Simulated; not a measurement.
# Ti3Rh5: a trial structure relaxed, part 2 of 2

Where does Ti3Rh5 go from the start given, structure reported for this formula (Pbam, No. 55)?

DFT PBE, scalar-relativistic, plane waves, PAW.

## Step 4: The relaxation

Contents of input.yaml:

```yaml
crystal:
  lattice:
    - [5.4080472891, 0.0, 0.0]
    - [0.0, 10.5160809903, 0.0]
    - [0.0, 0.0, 4.1234609695]
  atoms:
    - { symbol: Ti, position: [0.0, 0.0, 0.0] }
    - { symbol: Ti, position: [0.5, 0.5, 0.0] }
    - { symbol: Ti, position: [0.3363900974, 0.1438862998, 0.5] }
    - { symbol: Ti, position: [0.6636099026, 0.8561137002, 0.5] }
    - { symbol: Ti, position: [0.8363900974, 0.3561137002, 0.5] }
    - { symbol: Ti, position: [0.1636099026, 0.6438862998, 0.5] }
    - { symbol: Rh, position: [0.0, 0.5, 0.0] }
    - { symbol: Rh, position: [0.5, 0.0, 0.0] }
    - { symbol: Rh, position: [0.0973612368, 0.2370089258, 0.0] }
    - { symbol: Rh, position: [0.9026387632, 0.7629910742, 0.0] }
    - { symbol: Rh, position: [0.5973612368, 0.2629910742, 0.0] }
    - { symbol: Rh, position: [0.4026387632, 0.7370089258, 0.0] }
    - { symbol: Rh, position: [0.3123879479, 0.3929980474, 0.5] }
    - { symbol: Rh, position: [0.6876120521, 0.6070019526, 0.5] }
    - { symbol: Rh, position: [0.8123879479, 0.1070019526, 0.5] }
    - { symbol: Rh, position: [0.1876120521, 0.8929980474, 0.5] }
basis:
  ecutwfc: 420
kpoints:
  mp_grid: { grid: [8, 4, 10] }
hamiltonian:
  xc: pbe
scf:
  occupations: { method: gaussian, width: 0.1 }
output:
  forces: true
  stress: true
  eigenvalues: true
relax:
  adjacent_minimum: "off"
  f_tol: 0.01
  max_steps: 80
  cell: { stress_tol: 0.05 }
```

Command:

```bash
$ dft run input.yaml --threads 4 --pin off --max-ram 10240MiB --backend cpu --events-out ev --progress --plain --runs-dir out
```

The program printed:

```text
Warning: RAYON_NUM_THREADS=4 ignored (pool sized by the plan → 4); use --threads N
Engine: dft, x86_64-unknown-linux-gnu
Pseudopotentials: kind: paw
Pseudopotential: Ti, paw, valence charge 12, recommended cutoff 420 eV (normal), Ti.paw
Pseudopotential: Rh, paw, valence charge 17, recommended cutoff 420 eV (normal), Rh.paw
Functional definition: PBE
  parameter kappa = 0.804
  parameter beta = 0.06672455060314922
  exchange = pbe_x(kappa = kappa, mu = beta*pi^2/3)
  correlation = pbe_c(beta = beta)
Crystal: 16 atoms, lattice volume = 234.507 Å³
Basis set: ecut = 420 eV, 4573 PW (Γ), exchange–correlation on 80×144×60 points (8 copies of the dense FFT grid, shifted against one another)
Bands: 146, of which v1, the nominal top of the filled ones, is band 121 counted from 1 (120 counted from 0)
Symmetry: 8 space group operations
Space group: Pbam (ITA 55), of the structure as read, at distance tolerance 6.2e-5 Å
k-points: 90 of 320
Non-local potential: Ti, projectors of the file, l = 0: 3, l = 1: 2, l = 2: 3, l = 3: 1
Non-local potential: Rh, projectors of the file, l = 0: 3, l = 1: 2, l = 2: 2, l = 3: 1
PAW form: soft (Blöchl's): semilocal exchange-correlation on the pseudo side does not see the compensation charge
PAW one-centre angular grid: Ti, 590 points (default); XC on 64 Gauss nodes
PAW one-centre angular grid: Rh, 590 points (default); XC on 64 Gauss nodes
Initial density: superposition of atomic densities (neutral atoms: chi_scale 0, normalization atom), corrected by the library's trained network
Initial wavefunctions: pseudopotential atomic-orbital guess
Functional: x = pbe(κ = 0.804, μ = 0.2195149727645171), c = pbe(β = 0.06672455060314922)
SCF iter   1: F=—  HF=-79039.342056 eV  |F-HF|=—  |Δ(HF+E_count)|=         —  Δρ=6.68e-3  dr2=9.64e-2  ethr=1.77e-3  ⟨swp⟩=4.1  Hψ=37989  notcnv=0
preconditioner: auto → Kerker (q_TF=auto, 2.743 Å⁻¹)  [metal: Δε(μ)=0.002 eV  Ē_g=4.263 eV  σ=0.100 eV  W_gap=0.01  n_scr=78 (ndim 8)  ℏωp=25.9 eV  f_vac=0.000  D(μ)=9.08/eV (n_scr^D=74)]
SCF iter   2: F=—  HF=-79039.342832 eV  |F-HF|=—  |Δ(HF+E_count)|=   7.76e-4  Δρ=3.22e-3  dr2=2.30e-2  ethr=3.98e-5  ⟨swp⟩=1.9  Hψ=18468  notcnv=0
SCF iter   3: F=—  HF=-79039.341380 eV  |F-HF|=—  |Δ(HF+E_count)|=   1.45e-3  Δρ=5.73e-4  dr2=1.02e-3  ethr=9.49e-6  ⟨swp⟩=2.0  Hψ=15634  notcnv=0
SCF iter   4: F=—  HF=-79039.341282 eV  |F-HF|=—  |Δ(HF+E_count)|=   9.85e-5  Δρ=1.68e-4  dr2=1.18e-4  ethr=4.22e-7  ⟨swp⟩=2.0  Hψ=16704  notcnv=0
SCF iter   5: F=—  HF=-79039.341267 eV  |F-HF|=—  |Δ(HF+E_count)|=   1.42e-5  Δρ=5.00e-5  dr2=9.33e-6  ethr=4.88e-8  ⟨swp⟩=2.0  Hψ=16717  notcnv=0
SCF iter   6: F=—  HF=-79039.341527 eV  |F-HF|=—  |Δ(HF+E_count)|=   2.59e-4  Δρ=1.22e-5  dr2=4.93e-7  ethr=3.86e-9  ⟨swp⟩=2.0  Hψ=16927  notcnv=0
SCF iter   7: F=-79039.341527 eV  HF=-79039.341527 eV  |F-HF|=1.87e-8  |Δ(HF+E_count)|=   4.08e-8  Δρ=5.01e-6  dr2=4.05e-8  ethr=4.13e-11  ⟨swp⟩=7.9  Hψ=47454  notcnv=0
SCF 1 converged in 7 iterations: F = -79039.341527 eV  dr2 = 4.05e-8
relax step   1: F+E_penalty+E_count = -79039.34152664 eV  Δ(F+E_penalty+E_count) = +0.000e0 eV  max|allowed force component| = 5.719e-2 eV/Å  Δτ_max = 0.0000 Å  P = -0.294 GPa  Ω = 234.507 Å³  (7 SCF iters, dr2 threshold 1.00e-7 eV, accepted)
[... 13 lines left out ...]
relax step   2: F+E_penalty+E_count = -79039.34516956 eV  Δ(F+E_penalty+E_count) = -3.643e-3 eV  max|allowed force component| = 2.950e-2 eV/Å  Δτ_max = 0.0169 Å  P = +0.169 GPa  Ω = 234.036 Å³  energy of the carried Pulay correction = +2.273e-4 eV  (6 SCF iters, dr2 threshold 1.04e-6 eV, accepted)
[... 11 lines left out ...]
relax step   3: F+E_penalty+E_count = -79039.34546240 eV  Δ(F+E_penalty+E_count) = -2.928e-4 eV  max|allowed force component| = 1.073e-2 eV/Å  Δτ_max = 0.0052 Å  P = -0.074 GPa  Ω = 234.339 Å³  energy of the carried Pulay correction = +8.117e-5 eV  (6 SCF iters, dr2 threshold 1.25e-7 eV, accepted)
[... 10 lines left out ...]
relax step   4: F+E_penalty+E_count = -79039.34571766 eV  Δ(F+E_penalty+E_count) = -2.553e-4 eV  max|allowed force component| = 8.501e-3 eV/Å  Δτ_max = 0.0068 Å  P = -0.019 GPa  Ω = 234.284 Å³  energy of the carried Pulay correction = +1.077e-4 eV  (6 SCF iters, dr2 threshold 3.36e-8 eV, accepted)
[... 18 lines left out ...]
relax step   5: F+E_penalty+E_count = -79039.34560168 eV  Δ(F+E_penalty+E_count) = +1.160e-4 eV  max|allowed force component| = 8.483e-3 eV/Å  Δτ_max = 0.0000 Å  P = -0.019 GPa  Ω = 234.284 Å³  stress off target by 2.97e-2 GPa  SCF on the basis re-selected at this cell (its energy is not comparable with the rows above)  (9 SCF iters)
basis re-selected at this cell: Δ(F+E_penalty+E_count) = +1.160e-4 eV, ΔP = +0.000 GPa vs the last step (what re-selecting the basis moved, of the pressure what is left beyond the Pulay correction that the steps carried, after the strain that the cell walked since its last selection, with what the two solves' SCF thresholds leave and, on support functions, any second-order correction that the steps lacked; it is no measure of the basis error at this ecutwfc). This SCF's stress stands 2.97e-2 GPa from its target on what of the cell is left free (relax.cell.stress_tol is 5.00e-2 GPa) and its largest allowed force component is 8.48e-3 eV/Å (relax.f_tol is 1.00e-2 eV/Å): within both
SCF converged after 9 iterations
Free energy (F): -79039.345602 eV
Harris-Foulkes:  -79039.345602 eV  (|F-HF|=0.00e0)
Internal energy: -79039.300266 eV  (E = F + TS)
E sigma→0 (E₀):  -79039.322934 eV
Entropy (-TS):   -0.045336 eV (-2.833 meV/atom)
Fermi energy:    19.094490 eV
--- Per-component energies (eV) ---
  E_band       = -1942.324556
  E_kinetic    = 7380.191292
  E_local      = -21403.915492  (includes V_loc(G=0)·N_el)
  E_nonlocal   = 3588.142579
  E_hartree    = 7878.862689
  E_xc         = -2812.159018
  E_vxc        = -3528.396675  (∫ρ·V_xc dr)
  E_paw        = -42153.853497  (= ΣΔE_a)
  E_vpaw       = -3736.081095  (= ΣTr[D̂ρ^β])
  E_aug_tail   = 0.009456  (compensation charges beyond the density's cutoff)
  E_ewald      = -31516.578275
  E_smearing   = -0.045336  (= −TS)
  E_closure    = -0.000000  (closes the sum)
  Σ components = -79039.345602   (vs F -79039.345602, Δ=0.00e0)
--- Forces (eV/Å), atoms counted from 1 ---
  atom   1  Ti     0.00000000    -0.00000000     0.00000000
  atom   2  Ti     0.00000000    -0.00000000    -0.00000000
  atom   3  Ti     0.00232017     0.00301155     0.00000000
  atom   4  Ti    -0.00232017    -0.00301155    -0.00000000
  atom   5  Ti     0.00232017    -0.00301155     0.00000000
  atom   6  Ti    -0.00232017     0.00301155    -0.00000000
  atom   7  Rh    -0.00000000     0.00000000     0.00000000
  atom   8  Rh     0.00000000    -0.00000000     0.00000000
  atom   9  Rh    -0.00241981    -0.00848306     0.00000000
  atom  10  Rh     0.00241981     0.00848306    -0.00000000
  atom  11  Rh    -0.00241981     0.00848306     0.00000000
  atom  12  Rh     0.00241981    -0.00848306    -0.00000000
  atom  13  Rh    -0.00699244     0.00146553    -0.00000000
  atom  14  Rh     0.00699244    -0.00146553     0.00000000
  atom  15  Rh    -0.00699244    -0.00146553    -0.00000000
  atom  16  Rh     0.00699244     0.00146553     0.00000000
  max |Σ_I F_I| component: 3.47e-18 eV/Å
--- Stress (GPa, compression-positive) ---
       -0.004050       0.000000       0.000000
        0.000000      -0.029713       0.000000
        0.000000       0.000000      -0.022151
  P = ⅓ Tr σ = -0.0186 GPa (-0.186 kbar)
--- Band table (eV; the first three rows and the last of 90) ---
  k-point 0: bands = ["-59.3396", "-59.3350", "-59.3239", "-59.3172", "-59.3147", "-59.3135", "-59.2858", "-59.2855", "-59.2595", "-59.2590", "-38.2097", "-38.2081", "-38.2076", "-38.2048", "-38.0437", "-38.0436", "-27.3514", "-27.3497", "-27.3460", "-27.3220", "-27.3204", "-27.3031", "-27.3022", "-27.2895", "-27.2816", "-27.2776", "-27.2620", "-27.2590", "-27.2528", "-27.2426", "-27.2141", "-27.2100", "-27.2008", "-27.1922", "-27.1909", "-27.1877", "-27.1810", "-27.1799", "-27.1738", "-27.1605", "-27.1327", "-27.1279", "-27.1007", "-27.0902", "-26.9717", "-26.9712", "-14.4818", "-14.4810", "-14.4787", "-14.4732", "-14.4698", "-14.4695", "-14.4651", "-14.4616", "-14.4554", "-14.4248", "-14.4205", "-14.4187", "-14.3191", "-14.3180", "-14.2929", "-14.2906", "-14.2765", "-14.2757", "11.8790", "13.3444", "13.4517", "13.9025", "14.0077", "14.1191", "14.3356", "14.4012", "14.6176", "14.6616", "14.7532", "14.7865", "14.8118", "14.8291", "15.0436", "15.0864", "15.1183", "15.2674", "15.2818", "15.3160", "15.4370", "15.4877", "15.6534", "15.6785", "15.9401", "16.0834", "16.0869", "16.1568", "16.2085", "16.3094", "16.4010", "16.4811", "16.5036", "16.7022", "16.7238", "16.9092", "17.0493", "17.1088", "17.2424", "17.2831", "17.3145", "17.3443", "17.3615", "17.4035", "17.5067", "17.7529", "17.7806", "17.7890", "18.1278", "18.1586", "18.2017", "18.6832", "18.7154", "18.8984", "18.9377", "19.0800", "19.1343", "19.1697", "19.3908", "19.8399", "19.8847", "20.1071", "20.2108", "20.2420", "20.4555", "20.4767", "20.5671", "20.6242", "20.6889", "20.8204", "20.9776", "20.9980", "21.1255", "21.1808", "21.2445", "21.2903", "21.3996", "21.4323", "21.4450", "21.5072", "21.5828", "21.6454"]
[... 3 lines left out ...]
--- Relaxed structure (4 steps of the walk, 4 accepted, 1 SCFs on fresh bases) ---
  F+E_penalty+E_count = -79039.34560168 eV   max|allowed force component| = 8.483e-3 eV/Å   (the final SCF, on the basis selected at the relaxed cell)
  cell:  # Å, volume = 234.2836 Å³
    - [5.410439093414882, 0.0, 0.0]
    - [0.0, 10.509831849643005, 0.0]
    - [0.0, 0.0, 4.120156213427439]
  atoms:
    - { symbol: Ti, position: [-5.262584719831623e-20, -5.154972529621866e-21, 0.0] }
    - { symbol: Ti, position: [0.5, 0.49999999999999994, 0.0] }
    - { symbol: Ti, position: [0.3389023922384489, 0.1437525460637572, 0.5] }
    - { symbol: Ti, position: [0.661097607761551, 0.8562474539362425, 0.5] }
    - { symbol: Ti, position: [0.838902392238449, 0.35624745393624274, 0.5] }
    - { symbol: Ti, position: [0.16109760776155105, 0.6437525460637571, 0.5] }
    - { symbol: Rh, position: [-5.262584719831623e-20, 0.49999999999999994, 0.0] }
    - { symbol: Rh, position: [0.5, -5.154972529621866e-21, 0.0] }
    - { symbol: Rh, position: [0.1024442535105656, 0.23632940726359034, 0.0] }
    - { symbol: Rh, position: [0.8975557464894344, 0.7636705927364092, 0.0] }
    - { symbol: Rh, position: [0.6024442535105655, 0.26367059273640964, 0.0] }
    - { symbol: Rh, position: [0.3975557464894344, 0.7363294072635904, 0.0] }
    - { symbol: Rh, position: [0.313302791446978, 0.3928307970598881, 0.5] }
    - { symbol: Rh, position: [0.6866972085530219, 0.6071692029401118, 0.5] }
    - { symbol: Rh, position: [0.8133027914469778, 0.10716920294011194, 0.5] }
    - { symbol: Rh, position: [0.18669720855302205, 0.892830797059888, 0.5] }
```

It took 4.6 min on 4 threads of Intel Xeon Platinum 8488C (Sapphire Rapids), shared host; peak memory 2.6 GiB.

Relaxation path:

| step | E - E(step 1) (eV/cell) | largest force component (eV/Å) | pressure (GPa) | volume (Å³) |
| --- | --- | --- | --- | --- |
| 1 | 0.0000 | 0.0572 | -0.29 | 234.51 |
| 2 | -0.0036 | 0.0295 | 0.17 | 234.04 |
| 3 | -0.0039 | 0.0107 | -0.07 | 234.34 |
| 4 | -0.0042 | 0.0085 | -0.02 | 234.28 |
| 5 | -0.0041 | 0.0085 | -0.02 | 234.28 |

Step 1 is the start. Step 5 repeats the geometry before it on a plane-wave basis chosen anew for that cell, so its energy need not be comparable with the rows above.

|  | before | after | change |
| --- | --- | --- | --- |
| a (Å) | 5.408 | 5.410 | 0.0 % |
| b (Å) | 10.516 | 10.510 | -0.1 % |
| c (Å) | 4.123 | 4.120 | -0.1 % |
| volume (Å³/atom) | 14.66 | 14.64 | -0.1 % |
| shortest distance (Å) | 2.547 | 2.545 | -0.1 % |
| space group (0.01 Å) | Pbam | Pbam | same |

The run keeps the 8 symmetry operations of the start, so it could not have lowered the symmetry.

## Step 5: Results

This closing draws on all 2 parts. Changes of volume or cell count from the first structure of part 1.

Formation energies count from the elements, computed with the same settings in runs not shown here.

| quantity | value |
| --- | --- |
| cell | a = 5.410 Å, b = 10.510 Å, c = 4.120 Å, α = 90.00°, β = 90.00°, γ = 90.00° |
| space group | Pbam (No. 55) |
| volume | 14.64 Å³/atom |
| gap on the mesh | none (metal) |
| formation energy from the elements | -0.777 eV/atom |

**Reading.** The space group stayed Pbam, and from the first guess the volume went from 14.24 to 14.64 Å³/atom. With -0.78 eV/atom it lies under the elements, which doesn't yet make it stable against other compounds of them.
